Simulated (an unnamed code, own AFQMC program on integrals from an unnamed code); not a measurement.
# GeC (singlet): AFQMC on the coupled-cluster ladder at distance Ge1–C2 = 1.521 Å, cc-pVDZ, part 2 of 3

unnamed code, Gaussian basis, and an in-house AFQMC program on its integrals; all values are calculated; cc-pVDZ, frozen cores.

### 11 Phaseless AFQMC, CISD trial on RHF

It reads the integrals that the CCSD(T) run on this determinant wrote.

Launch:

```console
$ afqmc ham --method phaseless --trial cisd --walkers 170 --populations 1 --least-time 40 --time-step 0.005 --steps-per-block 50 --equilibration-blocks 28 --max-blocks 300 --target-error 0.00034 --factor-cut 1e-05 --seed 5295 --release-times 0.24,0.51,0.99,1.62,2.4 --release-step 0.03 --release-every 4 --taylor-order 6
```

Log:

```text
orbitals 26  electrons 4 4  factors 201 of 462
reference energy -2112.90388117 Eh
CCSD correlation -0.23481320 Eh in 14 cycles, weight of the determinant in the CISD state 0.7644
energy of the start -2113.138694 Eh
 block  time / (1/Eh)  mean weight  energy / Eh
     1     0.250  0.9995  -2113.135993
     2     0.500  0.9995  -2113.137814
     3     0.750  1.0009  -2113.141320
     4     1.000  0.9999  -2113.143968
     5     1.250  0.9992  -2113.151772
     6     1.500  0.9995  -2113.148707
     7     1.750  1.0004  -2113.151047
     8     2.000  1.0005  -2113.149460
     9     2.250  1.0006  -2113.148217
    10     2.500  1.0007  -2113.154067
    17     4.250  0.9999  -2113.148373
    25     6.250  1.0004  -2113.153858
    33     8.250  0.9992  -2113.148405
    41    10.250  0.9996  -2113.161722
    49    12.250  1.0005  -2113.151203
    57    14.250  1.0000  -2113.153645
    65    16.250  0.9999  -2113.151106
    73    18.250  1.0007  -2113.152825
    81    20.250  0.9943  -2113.152804
    89    22.250  1.0017  -2113.150435
    97    24.250  0.9993  -2113.147799
   105    26.250  0.9999  -2113.152715
   113    28.250  1.0010  -2113.151948
   121    30.250  1.0001  -2113.150755
   129    32.250  1.0007  -2113.154790
   137    34.250  0.9999  -2113.145668
   145    36.250  0.9997  -2113.150540
   153    38.250  0.9995  -2113.150488
   161    40.250  1.0004  -2113.150046
   169    42.250  0.9997  -2113.150113
   177    44.250  1.0005  -2113.148204
   185    46.250  0.9999  -2113.153236
   193    48.250  1.0001  -2113.160660
   201    50.250  1.0007  -2113.157935
   209    52.250  0.9999  -2113.162212
   217    54.250  1.0000  -2113.146339
   225    56.250  1.0002  -2113.176394
   233    58.250  0.9999  -2113.152452
   241    60.250  1.0000  -2113.154900
   249    62.250  1.0012  -2113.147810
   257    64.250  0.9994  -2113.149427
   265    66.250  1.0006  -2113.151528
   273    68.250  0.9998  -2113.149648
   281    70.250  0.9991  -2113.144329
   289    72.250  0.9999  -2113.150146
   297    74.250  1.0000  -2113.147028
   305    76.250  0.9990  -2113.139685
   313    78.250  0.9993  -2113.154854
   321    80.250  1.0018  -2113.164286
blocks merged  error / Eh  count
     1  0.000336  300
     2  0.000389  150
     4  0.000465  75
     8  0.000549  37
    16  0.000688  18
    32  0.000625  9
released: time / (1/Eh)  energy / Eh  error  mean overlap
  0.24  -2113.154711  0.000627  1.0052
  0.51  -2113.155031  0.000532  1.0121
  0.99  -2113.156697  0.000746  1.0129
  1.62  -2113.157150  0.000672  1.0146
  2.40  -2113.158582  0.000916  1.0203
energy -2113.153313 +/- 0.000688 Eh
```

Energy -57501.8310 ± 0.0187 eV. The run doesn't count as converged. Caveats: constraint bias not in the error; error not settled; error above the target.

### 12 Phaseless AFQMC, single-determinant trial on RHF

It reads the integrals that the CCSD(T) run on this determinant wrote.

Launch:

```console
$ afqmc ham --method phaseless --trial hf --walkers 340 --populations 1 --least-time 40 --time-step 0.005 --steps-per-block 20 --equilibration-blocks 112 --max-blocks 600 --target-error 0.00102 --factor-cut 1e-05 --seed 2203 --taylor-order 6
```

Log:

```text
orbitals 26  electrons 4 4  factors 201 of 462
reference energy -2112.90388117 Eh
CCSD correlation -0.23481320 Eh in 14 cycles, weight of the determinant in the CISD state 0.7644
energy of the start -2112.903881 Eh
 block  time / (1/Eh)  mean weight  energy / Eh
     1     0.100  1.0004  -2112.940042
     2     0.200  1.0009  -2112.972685
     3     0.300  1.0009  -2112.999977
     4     0.400  1.0015  -2113.024079
     5     0.500  1.0013  -2113.037661
     6     0.600  1.0004  -2113.040289
     7     0.700  1.0010  -2113.057466
     8     0.800  1.0006  -2113.065206
     9     0.900  1.0008  -2113.086822
    10     1.000  1.0010  -2113.093573
    18     1.800  1.0001  -2113.102048
    35     3.500  0.9995  -2113.150193
    52     5.200  1.0007  -2113.126093
    69     6.900  1.0003  -2113.169581
    86     8.600  1.0002  -2113.157706
   103    10.300  1.0007  -2113.194594
   120    12.000  0.9995  -2113.150758
   137    13.700  0.9994  -2113.151100
   154    15.400  0.9987  -2113.155066
   171    17.100  0.9993  -2113.166303
   188    18.800  1.0007  -2113.166127
   205    20.500  0.9997  -2113.165200
   222    22.200  0.9993  -2113.142607
   239    23.900  0.9992  -2113.128907
   256    25.600  1.0009  -2113.215037
   273    27.300  1.0010  -2113.191635
   290    29.000  0.9990  -2113.152777
   307    30.700  1.0000  -2113.155156
   324    32.400  1.0005  -2113.148082
   341    34.100  0.9993  -2113.137192
   358    35.800  0.9999  -2113.158017
   375    37.500  0.9989  -2113.122138
   392    39.200  1.0006  -2113.167136
   409    40.900  1.0006  -2113.142764
   426    42.600  1.0005  -2113.146224
   443    44.300  1.0001  -2113.151752
   460    46.000  0.9981  -2113.168338
   477    47.700  1.0003  -2113.179409
   494    49.400  1.0002  -2113.148709
   511    51.100  0.9987  -2113.118389
   528    52.800  0.9993  -2113.134660
   545    54.500  0.9997  -2113.145845
   562    56.200  1.0009  -2113.136665
   579    57.900  1.0002  -2113.155374
   596    59.600  0.9989  -2113.130726
   613    61.300  1.0001  -2113.143210
   630    63.000  0.9992  -2113.165180
   647    64.700  0.9995  -2113.154795
   664    66.400  1.0000  -2113.126485
   681    68.100  1.0006  -2113.135657
   698    69.800  1.0008  -2113.135768
blocks merged  error / Eh  count
     1  0.000815  600
     2  0.001082  300
     4  0.001405  150
     8  0.001807  75
    16  0.002262  37
    32  0.002436  18
    64  0.002771  9
energy -2113.150745 +/- 0.002436 Eh
```

Energy -57501.7611 ± 0.0663 eV. Caveats: constraint bias not in the error; error above the target.

### 13 Phaseless AFQMC, CISD trial on RHF (settings varied)

It reads the integrals that the CCSD(T) run on this determinant wrote.

Launch:

```console
$ afqmc ham --method phaseless --trial cisd --walkers 20 --populations 1 --least-time 40 --time-step 0.02 --steps-per-block 5 --equilibration-blocks 60 --max-blocks 600 --target-error 0.00068 --factor-cut 1e-05 --seed 4760 --taylor-order 8
```

Log:

```text
orbitals 26  electrons 4 4  factors 201 of 462
reference energy -2112.90388117 Eh
CCSD correlation -0.23481320 Eh in 14 cycles, weight of the determinant in the CISD state 0.7644
energy of the start -2113.138694 Eh
 block  time / (1/Eh)  mean weight  energy / Eh
     1     0.100  0.9952  -2113.136857
     2     0.200  1.0017  -2113.135869
     3     0.300  0.9911  -2113.135584
     4     0.400  1.0096  -2113.135200
     5     0.500  0.9998  -2113.136364
     6     0.600  1.0023  -2113.138518
     7     0.700  1.0038  -2113.144492
     8     0.800  0.9983  -2113.140990
     9     0.900  1.0003  -2113.150593
    10     1.000  1.0153  -2113.170721
    17     1.700  1.0025  -2113.168831
    33     3.300  0.9994  -2113.155808
    49     4.900  1.0013  -2113.153148
    65     6.500  0.9922  -2113.134411
    81     8.100  1.0064  -2113.151375
    97     9.700  1.0025  -2113.146540
   113    11.300  0.9985  -2113.152196
   129    12.900  1.0104  -2113.262494
   145    14.500  0.9872  -2113.230416
   161    16.100  1.0003  -2113.150554
   177    17.700  1.0088  -2113.193756
   193    19.300  1.0063  -2113.153753
   209    20.900  0.9995  -2113.161929
   225    22.500  1.0058  -2113.141297
   241    24.100  0.9976  -2113.171898
   257    25.700  1.0093  -2113.141235
   273    27.300  1.0054  -2113.164293
   289    28.900  1.0043  -2113.142889
   305    30.500  1.0044  -2113.153250
   321    32.100  1.0040  -2113.143217
   337    33.700  1.0073  -2113.194012
   353    35.300  0.9975  -2113.173244
   369    36.900  0.9904  -2113.136950
   385    38.500  1.0026  -2113.137082
   401    40.100  0.9897  -2113.174607
   417    41.700  0.9838  -2113.158067
   433    43.300  0.9983  -2113.132875
   449    44.900  1.0034  -2113.157623
   465    46.500  0.9960  -2113.149732
   481    48.100  0.9980  -2113.134692
   497    49.700  1.0020  -2113.137908
   513    51.300  1.0036  -2113.153588
   529    52.900  1.0050  -2113.170776
   545    54.500  1.0004  -2113.150845
   561    56.100  1.0184  -2113.210143
   577    57.700  0.9909  -2113.158464
   593    59.300  0.9988  -2113.163432
   609    60.900  0.9816  -2113.146536
   625    62.500  1.0026  -2113.172865
   641    64.100  1.0006  -2113.154380
   657    65.700  0.9969  -2113.141283
blocks merged  error / Eh  count
     1  0.000968  600
     2  0.001310  300
     4  0.001760  150
     8  0.002295  75
    16  0.002739  37
    32  0.003179  18
    64  0.002852  9
energy -2113.159536 +/- 0.003179 Eh
```

Energy -57502.0003 ± 0.0865 eV. The run doesn't count as converged. Caveats: constraint bias not in the error; error above the target.

### 14 UHF

in.yaml reads:

```yaml
crystal:
  periodic: [false, false, false]
  atoms:
    - {symbol: Ge, position_ang: [0.000000, 0.000000, 0.000000]}
    - {symbol: C, position_ang: [0.000000, 0.000000, 1.521000]}
basis:
  gaussian: {orbitals: cc-pVDZ}
magnetization: {spin_polarized: true, initial_magnetization: 0}
hamiltonian: {xc: hf}
output: {orbitals: {seedname: orbitals}}
```

Launch:

```console
$ dft run in.yaml --threads 1 --pin off --events-out ev --progress --plain --max-ram 1382MiB
```

Log (excerpt; [...] marks lines left out):

```text
Functional definition: HF
  name "HF"
  cite "Fock, Z. Phys. 61, 126 (1930) doi:10.1007/BF01340294"
  parent pbe
[...]
462 factors; integrals over basis functions are off by at most 1.0e-3 eV
[...]
mean field -57496.41324139 eV, -2112.9542141524 hartree, gradient 9.1e-6 eV, S^2 1.146438; 9 other end points of the search recorded, 0 dependent functions left out
reference -57496.41324139 eV, -2112.9542141524 hartree; 19, 19 occupied and 22, 22 virtual orbitals, 462 factors
Total energy: -57496.41324139 eV, -2112.9542141524 hartree
```

Run time: 2.4 s. Hardware: 1 thread of Arm Neoverse V2, shared host.

From the report: ⟨S²⟩ of the determinant 1.146 (pure singlet: 0.00). The determinant is far from a pure spin state, so its energy mixes those of several spin states (harmless only where they are near-degenerate, as at dissociation).

### 15 CCSDT(Q) on UHF

Changes to in.yaml since step 14:

```diff
@@ -8,3 +8,2 @@
 magnetization: {spin_polarized: true, initial_magnetization: 0}
-hamiltonian: {xc: hf}
-output: {orbitals: {seedname: orbitals}}
+correlation: {method: ccsdt_q, electrons: outside_noble_gas}
```

Same command.

Log (excerpt; [...] marks lines left out):

```text
Functional definition: HF
  name "HF"
  cite "Fock, Z. Phys. 61, 126 (1930) doi:10.1007/BF01340294"
  parent pbe
[...]
782 factors; integrals over basis functions are off by at most 1.1e-7 eV
[...]
mean field -57496.41350155 eV, -2112.9542237130 hartree, gradient 1.6e-6 eV, S^2 1.146437; 23 other end points of the search recorded, 0 dependent functions left out
[...]
reference -57496.41350155 eV, -2112.9542237130 hartree; 4, 4 occupied and 22, 22 virtual orbitals, 782 factors
second order -3.96296939 eV of doubles, -0.00000000 eV of singles
cycle   1  -4.41510592 eV  change   -4.5e-1 eV  update   1.1e-1
[...]
cycle  41  -5.53951257 eV  change    1.1e-8 eV  update   5.3e-7
perturbative correction -0.11007070 eV, -0.0040450236 hartree
Total energy: -57502.06308482 eV, -2113.1618420689 hartree
```

Wall time 27 s (1 thread of Arm Neoverse V2, shared host).

From the report: ⟨S²⟩ of the determinant 1.146 (pure singlet: 0.00); correlation -5.6496 eV; T1 0.228; largest double amplitude 0.25. The determinant is far from a pure spin state, so its energy mixes those of several spin states (harmless only where they are near-degenerate, as at dissociation).

### 16 CCSDTQ on UHF

Changes to in.yaml since step 15:

```diff
@@ -8,2 +8,2 @@
 magnetization: {spin_polarized: true, initial_magnetization: 0}
-correlation: {method: ccsdt_q, electrons: outside_noble_gas}
+correlation: {method: ccsdtq, electrons: outside_noble_gas}
```

The command is unchanged.

Log (excerpt; [...] marks lines left out):

```text
Functional definition: HF
  name "HF"
  cite "Fock, Z. Phys. 61, 126 (1930) doi:10.1007/BF01340294"
  parent pbe
[...]
782 factors; integrals over basis functions are off by at most 1.1e-7 eV
[...]
mean field -57496.41350155 eV, -2112.9542237130 hartree, gradient 1.6e-6 eV, S^2 1.146437; 23 other end points of the search recorded, 0 dependent functions left out
[...]
reference -57496.41350155 eV, -2112.9542237130 hartree; 4, 4 occupied and 22, 22 virtual orbitals, 782 factors
second order -3.96296939 eV of doubles, -0.00000000 eV of singles
cycle   1  -4.41510592 eV  change   -4.5e-1 eV  update   1.1e-1
[...]
cycle  53  -5.56932683 eV  change    1.9e-7 eV  update   3.3e-7
Total energy: -57501.98282838 eV, -2113.1588926991 hartree
```

Run time: 3.4 min. Hardware: 1 thread of Arm Neoverse V2, shared host; peak memory 0.41 GiB.

From the report: ⟨S²⟩ of the determinant 1.146 (pure singlet: 0.00); correlation -5.5693 eV; T1 0.236; largest double amplitude 0.26. The determinant is far from a pure spin state, so its energy mixes those of several spin states (harmless only where they are near-degenerate, as at dissociation).

[end of part 2 of 3]
